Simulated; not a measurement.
# B2O3: relaxing cell and atoms and phonons, part 2 of 4

The task, for B2O3: 4 runs in a chain (relaxing cell and atoms and phonons).

DFT PBE, scalar-relativistic, plane waves, PAW.

## (3) Zone-centre phonons at 0 GPa

It takes the final geometry of an earlier run.

The input, input.yaml:

```yaml
crystal:
  lattice:
    - [3.9356827685, -2.334725262, 0.0]
    - [3.9356827685, 2.334725262, 0.0]
    - [0.0, 0.0, 4.1695300262]
  atoms:
    - { symbol: B, position: [0.9927193881, 0.6766799943, 0.5676378709] }
    - { symbol: B, position: [0.0072806119, 0.3233200057, 0.0676378709] }
    - { symbol: B, position: [0.6766799943, 0.9927193881, 0.0676378709] }
    - { symbol: B, position: [0.3233200057, 0.0072806119, 0.5676378709] }
    - { symbol: O, position: [0.2415791966, 0.7584208034, 0.5029514719] }
    - { symbol: O, position: [0.7584208034, 0.2415791966, 0.0029514719] }
    - { symbol: O, position: [0.0813660276, 0.3400982838, 0.4171863931] }
    - { symbol: O, position: [0.9186339724, 0.6599017162, 0.9171863931] }
    - { symbol: O, position: [0.3400982838, 0.0813660276, 0.9171863931] }
    - { symbol: O, position: [0.6599017162, 0.9186339724, 0.4171863931] }
scf:
  occupations: { method: fixed }
output: {}
hamiltonian:
  xc: pbe
basis:
  ecutwfc: 600
kpoints:
  mp_grid: { grid: [6, 6, 6] }
phonons:
  method: dfpt
  dielectric: true
  eigenvectors: true
  rigid_motions: translations
  raman: true
```

Launch:

```bash
> dft run input.yaml --threads 4 --pin off --max-ram 10240MiB --backend cpu --events-out ev --progress --plain --runs-dir out
```

Log:

```text
Warning: RAYON_NUM_THREADS=4 ignored (pool sized by the plan → 4); use --threads N
Engine: dft, aarch64-unknown-linux-gnu
Pseudopotentials: kind: paw
Pseudopotential: B, paw, valence charge 3, recommended cutoff 420 eV (normal), B.paw
Pseudopotential: O, paw, valence charge 6, recommended cutoff 420 eV (normal), O.paw
Functional definition: PBE
  parameter kappa = 0.804
  parameter beta = 0.06672455060314922
  exchange = pbe_x(kappa = kappa, mu = beta*pi^2/3)
  correlation = pbe_c(beta = beta)
Crystal: 10 atoms, lattice volume = 76.625 Å³
Basis set: ecut = 600 eV, 2567 PW (Γ), exchange–correlation on 80×80×72 points (8 copies of the dense FFT grid, shifted against one another)
Bands: 34, of which v1, the nominal top of the filled ones, is band 24 counted from 1 (23 counted from 0)
Symmetry: 4 space group operations
k-points: 112 of 216 (irreducible under 1 space group operation, time reversal used)
Non-local potential: B, projectors of the file, l = 0: 2, l = 1: 2, l = 2: 1
Non-local potential: O, projectors of the file, l = 0: 2, l = 1: 2, l = 2: 1
PAW form: soft (Blöchl's): semilocal exchange-correlation on the pseudo side does not see the compensation charge
PAW one-centre angular grid: B, 110 points (default); XC on 64 Gauss nodes
PAW one-centre angular grid: O, 110 points (default); XC on 64 Gauss nodes
Initial density: superposition of atomic densities (neutral atoms: chi_scale 0, normalization atom), corrected by the library's trained network
Initial wavefunctions: pseudopotential atomic-orbital guess
Functional: x = pbe(κ = 0.804, μ = 0.2195149727645171), c = pbe(β = 0.06672455060314922)
SCF iter   1: F=—  HF=-4036.873274 eV  |F-HF|=—  |Δ(HF+E_count)|=         —  Δρ=5.15e-3  dr2=1.15e-2  ethr=1.77e-3  ⟨swp⟩=4.5  Hψ=14618  notcnv=0  defer=813
preconditioner: auto → Resta (q_TF=auto, 2.524 Å⁻¹)  ε∞=3.3  [insulator: Δε(μ)=8.417 eV  Ē_g=19.262 eV  n_scr=20 (ndim 8)  ℏωp=29.4 eV  f_vac=0.051  ε∞_Penn≈3.3]
SCF iter   2: F=—  HF=-4036.873278 eV  |F-HF|=—  |Δ(HF+E_count)|=   4.54e-6  Δρ=1.91e-3  dr2=9.30e-4  ethr=2.40e-5  ⟨swp⟩=2.0  Hψ=7579  notcnv=0  defer=896
SCF iter   3: F=—  HF=-4036.873674 eV  |F-HF|=—  |Δ(HF+E_count)|=   3.96e-4  Δρ=8.65e-4  dr2=2.33e-4  ethr=1.94e-6  ⟨swp⟩=2.7  Hψ=5784  notcnv=0  defer=896
SCF iter   4: F=—  HF=-4036.873843 eV  |F-HF|=—  |Δ(HF+E_count)|=   1.69e-4  Δρ=1.39e-4  dr2=9.81e-6  ethr=4.85e-7  ⟨swp⟩=2.8  Hψ=6045  notcnv=0  defer=895
SCF iter   5: F=—  HF=-4036.873850 eV  |F-HF|=—  |Δ(HF+E_count)|=   6.81e-6  Δρ=6.25e-5  dr2=2.15e-6  ethr=2.04e-8  ⟨swp⟩=2.0  Hψ=5890  notcnv=0  defer=642
SCF iter   6: F=—  HF=-4036.873851 eV  |F-HF|=—  |Δ(HF+E_count)|=   8.39e-7  Δρ=1.16e-5  dr2=8.00e-8  ethr=4.49e-9  ⟨swp⟩=2.0  Hψ=5371  notcnv=0  defer=467
SCF iter   7: F=—  HF=-4036.873851 eV  |F-HF|=—  |Δ(HF+E_count)|=   1.46e-7  Δρ=2.21e-6  dr2=3.96e-9  ethr=1.67e-10  ⟨swp⟩=2.0  Hψ=6045  notcnv=0  defer=467
SCF iter   8: F=—  HF=-4036.873851 eV  |F-HF|=—  |Δ(HF+E_count)|=   3.78e-9  Δρ=4.74e-7  dr2=2.03e-10  ethr=8.26e-12  ⟨swp⟩=2.0  Hψ=5080  notcnv=0  defer=467
SCF iter   9: F=-4036.873851 eV  HF=-4036.873851 eV  |F-HF|=7.28e-12  |Δ(HF+E_count)|=  2.31e-10  Δρ=1.14e-7  dr2=7.04e-12  ethr=1.00e-12  ⟨swp⟩=15.5  Hψ=24576  notcnv=0
SCF 1 converged in 9 iterations: F = -4036.873851 eV  dr2 = 7.04e-12
NSCF: frozen V_eff on 2 k-points
DFPT response loops at Γ: preconditioner auto → none (the input reference at scf.mixing.eps_inf says where Resta's filter doesn't serve); β = 0.50; Broyden in place of MSR1
── the response to a field inside a basis, on 6×6×6 k-points: an SCF that follows is theirs, and a resumed run solves both again ──
Bands: 25, of which v1, the nominal top of the filled ones, is band 24 counted from 1 (23 counted from 0)
k-points: 36 of 216 (time reversal used)
Initial density: handed on by an earlier stage of this run
Initial wavefunctions: pseudopotential atomic-orbital guess (no wavefunctions were taken with the density)
Eigensolver: Dense (36 Hₖ)
SCF iter   1: F=—  HF=-4036.843427 eV  |F-HF|=—  |Δ(HF+E_count)|=         —  Δρ=3.23e-4  dr2=9.19e-6  ethr=1.00e-1
preconditioner: auto → Resta (q_TF=auto, 2.524 Å⁻¹)  ε∞=4.0  [insulator: Δε(μ)=8.562 eV  Ē_g=17.028 eV  n_scr=20 (ndim 8)  ℏωp=29.4 eV  f_vac=0.056  ε∞_Penn≈4.0]
SCF iter   2: F=—  HF=-4036.843440 eV  |F-HF|=—  |Δ(HF+E_count)|=   1.33e-5  Δρ=1.71e-4  dr2=2.73e-6  ethr=1.91e-8
SCF iter   3: F=—  HF=-4036.843446 eV  |F-HF|=—  |Δ(HF+E_count)|=   5.61e-6  Δρ=9.20e-6  dr2=3.50e-8  ethr=5.69e-9
SCF iter   4: F=—  HF=-4036.843446 eV  |F-HF|=—  |Δ(HF+E_count)|=   2.75e-9  Δρ=3.55e-6  dr2=4.52e-9  ethr=7.29e-11
SCF iter   5: F=—  HF=-4036.843446 eV  |F-HF|=—  |Δ(HF+E_count)|=   2.42e-9  Δρ=1.21e-6  dr2=5.56e-10  ethr=9.41e-12
SCF iter   6: F=-4036.843446 eV  HF=-4036.843446 eV  |F-HF|=1.00e-11  |Δ(HF+E_count)|=  4.70e-10  Δρ=2.79e-7  dr2=2.48e-11  ethr=1.16e-12
SCF 1 converged in 6 iterations: F = -4036.843446 eV  dr2 = 2.48e-11
DFPT response loops at Γ: mixed as the last ones told, above
DFPT response loops at Γ: mixed as the last ones told, above
DFPT response loops at Γ: mixed as the last ones told, above
SCF converged after 9 iterations
Free energy (F): -4036.873851 eV
Harris-Foulkes:  -4036.873851 eV  (|F-HF|=7.28e-12)
Internal energy: -4036.873851 eV  (E = F + TS)
E sigma→0 (E₀):  -4036.873851 eV
Fermi energy:    5.590140 eV
--- Per-component energies (eV) ---
  E_band       = -119.141506
  E_kinetic    = 1260.828983
  E_local      = -2468.793748  (includes V_loc(G=0)·N_el)
  E_nonlocal   = 334.217024
  E_hartree    = 851.185535
  E_xc         = -569.422902
  E_vxc        = -715.558645  (∫ρ·V_xc dr)
  E_paw        = -1268.982235  (= ΣΔE_a)
  E_vpaw       = -232.210062  (= ΣTr[D̂ρ^β])
  E_aug_tail   = 0.003880  (compensation charges beyond the density's cutoff)
  E_ewald      = -2175.910389
  E_smearing   = -0.000000  (= −TS)
  E_closure    = -0.000000  (closes the sum)
  Σ components = -4036.873851   (vs F -4036.873851, Δ=0.00e0)
--- Band table (eV; the first three rows and the last of 112) ---
  k-point 0: bands = ["-16.2715", "-13.4300", "-13.3102", "-13.0948", "-12.2608", "-12.1369", "-4.1394", "-3.9018", "-3.6866", "-2.0907", "-1.5572", "-1.0462", "-0.0981", "0.0691", "0.8906", "1.6250", "3.7998", "3.8191", "4.0932", "4.1913", "4.2261", "4.9633", "5.2977", "5.3486", "13.9701", "14.7371", "15.3067", "15.7957", "16.0966", "17.2569", "17.6306", "18.0365", "18.5234", "18.8782"]
[... 3 lines left out ...]
--- Phonons (Γ-DFPT): 9 representative perturbations + reference, on 112 of 216 k-points (Σ response iterations 32) ---
  k mesh reduced under 1 symmetry operation, with k and −k counted as one. Each operation leaves every solved perturbation unchanged. A smaller set is not considered because the run solves the response to a homogeneous field
  ASR residual: 6.119e-5 → 0.000e0 eV/Å²; symmetrization residual: 4.550e-6 eV/Å²
  ASR residual per site (eV/Å²): 1.58e-5 1.58e-5 1.58e-5 1.58e-5 5.08e-5 5.08e-5 6.12e-5 6.12e-5 6.12e-5 6.12e-5
  Γ frequencies (cm⁻¹): 0.00 0.00 0.00 270.62 284.42 323.84 374.73 432.42 505.24 532.66 562.99 574.05 646.63 666.85 670.31 742.28 770.35 782.28 803.52 824.33 830.66 845.51 888.83 921.85 963.19 1021.74 1081.01 1161.31 1220.03 1221.27
  ε∞ (high-frequency dielectric tensor):
        3.086039    -0.000000     0.000000
       -0.000000     2.944370    -0.000000
        0.000000    -0.000000     2.992136
  ε⁰ (static dielectric tensor: ions relaxed, cell fixed):
        6.489635     0.000000     0.000000
        0.000000     6.464547    -0.000000
        0.000000    -0.000000     6.411306
  ε⁰ − ε∞ (ionic part):
        3.403595     0.000000     0.000000
        0.000000     3.520177    -0.000000
        0.000000    -0.000000     3.419170
  softest optical mode at Γ: 270.62 cm⁻¹; the repairs (sum rule, projections) moved no ω² at Γ by more than (2.15 cm⁻¹)²
  Born effective charges Z* (e; rows j = field, columns β = displacement):
    site 0:
         2.90510   -0.18543   -0.10328
         0.15529    2.42388    0.04859
         0.06711    0.01987    2.48988
    site 1:
         2.90510   -0.18543    0.10328
         0.15529    2.42388   -0.04859
        -0.06711   -0.01987    2.48988
    site 2:
         2.90510    0.18543   -0.10328
        -0.15529    2.42388   -0.04859
         0.06711   -0.01987    2.48988
    site 3:
         2.90510    0.18543    0.10328
        -0.15529    2.42388    0.04859
        -0.06711    0.01987    2.48988
    site 4:
        -3.02946   -0.00000   -0.00000
        -0.00000   -1.08875   -0.03349
        -0.00000   -0.01934   -1.07634
    site 5:
        -3.02946   -0.00000   -0.00000
         0.00000   -1.08875    0.03349
        -0.00000    0.01934   -1.07634
    site 6:
        -1.39037   -0.52445   -0.39885
        -0.53869   -1.87950    0.09705
        -0.25906    0.16002   -1.95171
    site 7:
        -1.39037   -0.52445    0.39885
        -0.53869   -1.87950   -0.09705
         0.25906   -0.16002   -1.95171
    site 8:
        -1.39037    0.52445   -0.39885
         0.53869   -1.87950   -0.09705
        -0.25906   -0.16002   -1.95171
    site 9:
        -1.39037    0.52445    0.39885
         0.53869   -1.87950    0.09705
         0.25906    0.16002   -1.95171
  Z* charge neutrality: 1.663e-5 e pre-enforcement
  k-mesh period / interband length: 25.0 Å / 1.08 Å = 23.07 at k = (0.0000, 0.0000, 0.0000), direct gap 8.622 eV — 14 or more, which is no proof of convergence
  Raman tensors (in the event stream and the table raman_tensors.tsv): an entry may err by 3.3e-3 Å², one of the second-order susceptibility by 5.1e-3 pm/V (basis, points and sum rule); their sum over the sites missed zero by 1.389e-4 Å² ahead of its enforcement
  optical modes at Γ without the LO–TO term, one row a degenerate level:
      ω (cm⁻¹)  modes    IR ((D/Å)²/amu)  static Raman (Å⁴/amu)  depolarisation
        270.62      1             0.0008                 7.1312           0.015
        284.42      1             0.2570                 0.0264           0.750
        323.84      1             0.3409                 0.4352           0.713
        374.73      1             0.0000                 0.1002           0.750
        432.42      1             0.1117                 0.1443           0.750
        505.24      1             2.5801                 0.5303           0.538
        532.66      1             0.0000                 0.2367           0.750
        562.99      1             0.2419                 0.0056           0.750
        574.05      1             5.4558                 0.0352           0.750
        646.63      1             0.0000                 0.0005           0.750
        666.85      1             0.4839                 0.2529           0.641
        670.31      1            11.2165                 0.1699           0.750
        742.28      1             5.9862                 1.5636           0.225
        770.35      1             1.1594                 0.2799           0.750
        782.28      1             0.0000                 1.1259           0.750
        803.52      1            66.5717                 0.0779           0.750
        824.33      1             0.0000                 0.0003           0.750
        830.66      1            65.0491                 1.0860           0.204
        845.51      1            24.7750                 0.6055           0.750
        888.83      1             0.0416                 0.1392           0.750
        921.85      1             0.0000                 1.9730           0.750
        963.19      1            23.4374                 1.1772           0.750
       1021.74      1             0.0632                 0.0751           0.750
       1081.01      1             3.4062                 0.0020           0.750
       1161.31      1             4.3733                 1.2446           0.669
       1220.03      1             0.0000                 0.2424           0.750
       1221.27      1            51.7249                 0.3167           0.750
  optical modes at Γ + LO–TO along q̂ = [1.0000, 0.0000, 0.0000]:
      ω (cm⁻¹)  modes    IR ((D/Å)²/amu)  static Raman (Å⁴/amu)  depolarisation
        270.62      1             0.0008                 7.1312           0.015
        284.42      1             0.2570                 0.0264           0.750
        323.84      1             0.3409                 0.4352           0.713
        374.73      1             0.0000                 0.1002           0.750
        432.42      1             0.1117                 0.1443           0.750
        505.24      1             2.5801                 0.5303           0.538
        532.66      1             0.0000                 0.2367           0.750
        563.61      1             0.0249                 0.0031           0.750
        574.05      1             5.4558                 0.0352           0.750
        646.63      1             0.0000                 0.0005           0.750
        666.85      1             0.4839                 0.2529           0.641
        695.14      1             1.1710                 0.4916           0.750
        742.28      1             5.9862                 1.5636           0.225
        772.37      1             0.1009                 0.1491           0.750
        782.28      1             0.0000                 1.1259           0.750
        803.52      1            66.5717                 0.0779           0.750
        824.33      1             0.0000                 0.0003           0.750
        830.66      1            65.0491                 1.0860           0.204
        888.83      1             0.0416                 0.1392           0.750
        890.23      1             2.1854                 0.7423           0.750
        921.85      1             0.0000                 1.9730           0.750
       1021.74      1             0.0632                 0.0751           0.750
       1041.04      1             8.2552                 1.7676           0.750
       1081.01      1             3.4062                 0.0020           0.750
       1161.31      1             4.3733                 1.2446           0.669
       1220.03      1             0.0000                 0.2424           0.750
       1495.10      1           100.8177                 1.5351           0.750
  optical modes at Γ + LO–TO along q̂ = [0.0000, 1.0000, 0.0000]:
      ω (cm⁻¹)  modes    IR ((D/Å)²/amu)  static Raman (Å⁴/amu)  depolarisation
        270.62      1             0.0008                 7.1312           0.015
        286.22      1             0.0459                 0.0206           0.750
        323.84      1             0.3409                 0.4352           0.713
        374.73      1             0.0000                 0.1002           0.750
        432.87      1             0.0148                 0.1397           0.750
        505.24      1             2.5801                 0.5303           0.538
        532.66      1             0.0000                 0.2367           0.750
        562.99      1             0.2419                 0.0056           0.750
        588.25      1             0.5382                 0.0485           0.750
        646.63      1             0.0000                 0.0005           0.750
        666.85      1             0.4839                 0.2529           0.641
        670.31      1            11.2165                 0.1699           0.750
        742.28      1             5.9862                 1.5636           0.225
        770.35      1             1.1594                 0.2799           0.750
        782.28      1             0.0000                 1.1259           0.750
        824.33      1             0.0000                 0.0003           0.750
        830.66      1            65.0491                 1.0860           0.204
        845.51      1            24.7750                 0.6055           0.750
        888.77      1             0.0036                 0.1264           0.750
        921.85      1             0.0000                 1.9730           0.750
        963.19      1            23.4374                 1.1772           0.750
       1021.03      1             0.3711                 0.0223           0.750
       1048.72      1            10.4268                 0.4559           0.750
       1161.31      1             4.3733                 1.2446           0.669
       1189.82      1            64.5068                 1.7116           0.750
       1220.03      1             0.0000                 0.2424           0.750
       1221.27      1            51.7249                 0.3167           0.750
  optical modes at Γ + LO–TO along q̂ = [0.0000, 0.0000, 1.0000]:
      ω (cm⁻¹)  modes    IR ((D/Å)²/amu)  static Raman (Å⁴/amu)  depolarisation
        270.62      1             0.0001                 7.1287           0.015
        284.42      1             0.2570                 0.0264           0.750
        325.90      1             0.0607                 0.3969           0.703
        374.73      1             0.0000                 0.1002           0.750
        432.42      1             0.1117                 0.1443           0.750
        514.09      1             0.3599                 0.5013           0.455
        532.66      1             0.0000                 0.2367           0.750
        562.99      1             0.2419                 0.0056           0.750
        574.05      1             5.4558                 0.0352           0.750
        646.63      1             0.0000                 0.0005           0.750
        667.71      1             0.0314                 0.2307           0.604
        670.31      1            11.2165                 0.1699           0.750
        748.93      1             0.1782                 1.8534           0.148
        770.35      1             1.1594                 0.2799           0.750
        782.28      1             0.0000                 1.1259           0.750
        803.52      1            66.5717                 0.0779           0.750
        824.33      1             0.0000                 0.0003           0.750
        845.51      1            24.7750                 0.6055           0.750
        888.83      1             0.0416                 0.1392           0.750
        921.85      1             0.0000                 1.9730           0.750
        963.19      1            23.4374                 1.1772           0.750
       1021.74      1             0.0632                 0.0751           0.750
       1081.01      1             3.4062                 0.0020           0.750
       1098.85      1            24.0618                 1.4477           0.627
       1220.03      1             0.0000                 0.2424           0.750
       1221.27      1            51.7249                 0.3167           0.750
       1242.14      1            54.1221                 5.9136           0.744
```

Wall time 8.9 min (4 threads of Arm Neoverse V1, shared host); peak memory 2.2 GiB.

The optical modes at Γ, the three translations left out and without the macroscopic field of LO modes (i: imaginary):

```csv
cm⁻¹,THz,modes,IR intensity ((D/Å)²/amu),Raman activity (Å⁴/amu)
271,8.11,1,0.00,7.1
284,8.53,1,0.26,0.0
324,9.71,1,0.34,0.4
375,11.23,1,0.00,0.1
432,12.96,1,0.11,0.1
505,15.15,1,2.58,0.5
533,15.97,1,0.00,0.2
563,16.88,1,0.24,0.0
574,17.21,1,5.46,0.0
647,19.39,1,0.00,0.0
667,19.99,1,0.48,0.3
670,20.10,1,11.22,0.2
742,22.25,1,5.99,1.6
770,23.09,1,1.16,0.3
782,23.45,1,0.00,1.1
804,24.09,1,66.57,0.1
824,24.71,1,0.00,0.0
831,24.90,1,65.05,1.1
846,25.35,1,24.77,0.6
889,26.65,1,0.04,0.1
922,27.64,1,0.00,2.0
963,28.88,1,23.44,1.2
1022,30.63,1,0.06,0.1
1081,32.41,1,3.41,0.0
1161,34.82,1,4.37,1.2
1220,36.58,1,0.00,0.2
1221,36.61,1,51.72,0.3
```

Displacements in the lowest optical mode (271 cm⁻¹), eigenvector over the root of the mass, scaled so that the longest move is 1.

```csv
atom,x,y,z
B1,-0.17,0.28,0.01
B2,0.17,-0.28,0.01
B3,-0.17,-0.28,0.01
B4,0.17,0.28,0.01
O5,0.00,0.90,0.43
O6,0.00,-0.90,0.43
O7,0.64,-0.16,-0.22
O8,-0.64,0.16,-0.22
O9,0.64,0.16,-0.22
O10,-0.64,-0.16,-0.22
```

Displacements in the highest mode (1221 cm⁻¹), eigenvector over the root of the mass, scaled so that the longest move is 1.

```csv
atom,x,y,z
B1,0.51,-0.38,-0.24
B2,0.51,-0.38,0.24
B3,0.51,0.38,-0.24
B4,0.51,0.38,0.24
O5,-1.00,0.00,0.00
O6,-1.00,0.00,0.00
O7,0.15,0.16,0.04
O8,0.15,0.16,-0.04
O9,0.15,-0.16,0.04
O10,0.15,-0.16,-0.04
```

Diagonal Born charges in e, distinct sites:

```csv
atom,Z*xx,Z*yy,Z*zz,mean
B1,2.91,2.42,2.49,2.61
O5,-3.03,-1.09,-1.08,-1.73
O7,-1.39,-1.88,-1.95,-1.74
```

Each polar mode adds Δε = (4.92064×10⁷/V)·S/ν² along y (S its oscillator strength in e²/amu, ν in cm⁻¹, V = 76.63 Å³):

```csv
ν (cm⁻¹),S_yy,Δε
284.4,0.0111,0.09
432.4,0.0048,0.02
574.0,0.2365,0.46
803.5,2.8855,2.87
888.8,0.0018,0.00
1021.7,0.0027,0.00
1081.0,0.1476,0.08
```

The sum is 3.52; with ε∞,yy = 2.94 that makes 6.46, and the run's static tensor has 6.46.

Static, clamped-ion nonlinear coefficients d = χ⁽²⁾/2 (pm/V; columns xx yy zz yz xz xy):

```
x    0.0  0.0  0.0  0.0 -0.9  0.0
y    0.0  0.0  0.0 -0.7  0.0  0.0
z   -0.9 -0.7  1.1  0.0  0.0  0.0
```

(Part 2 of 4 ends here.)
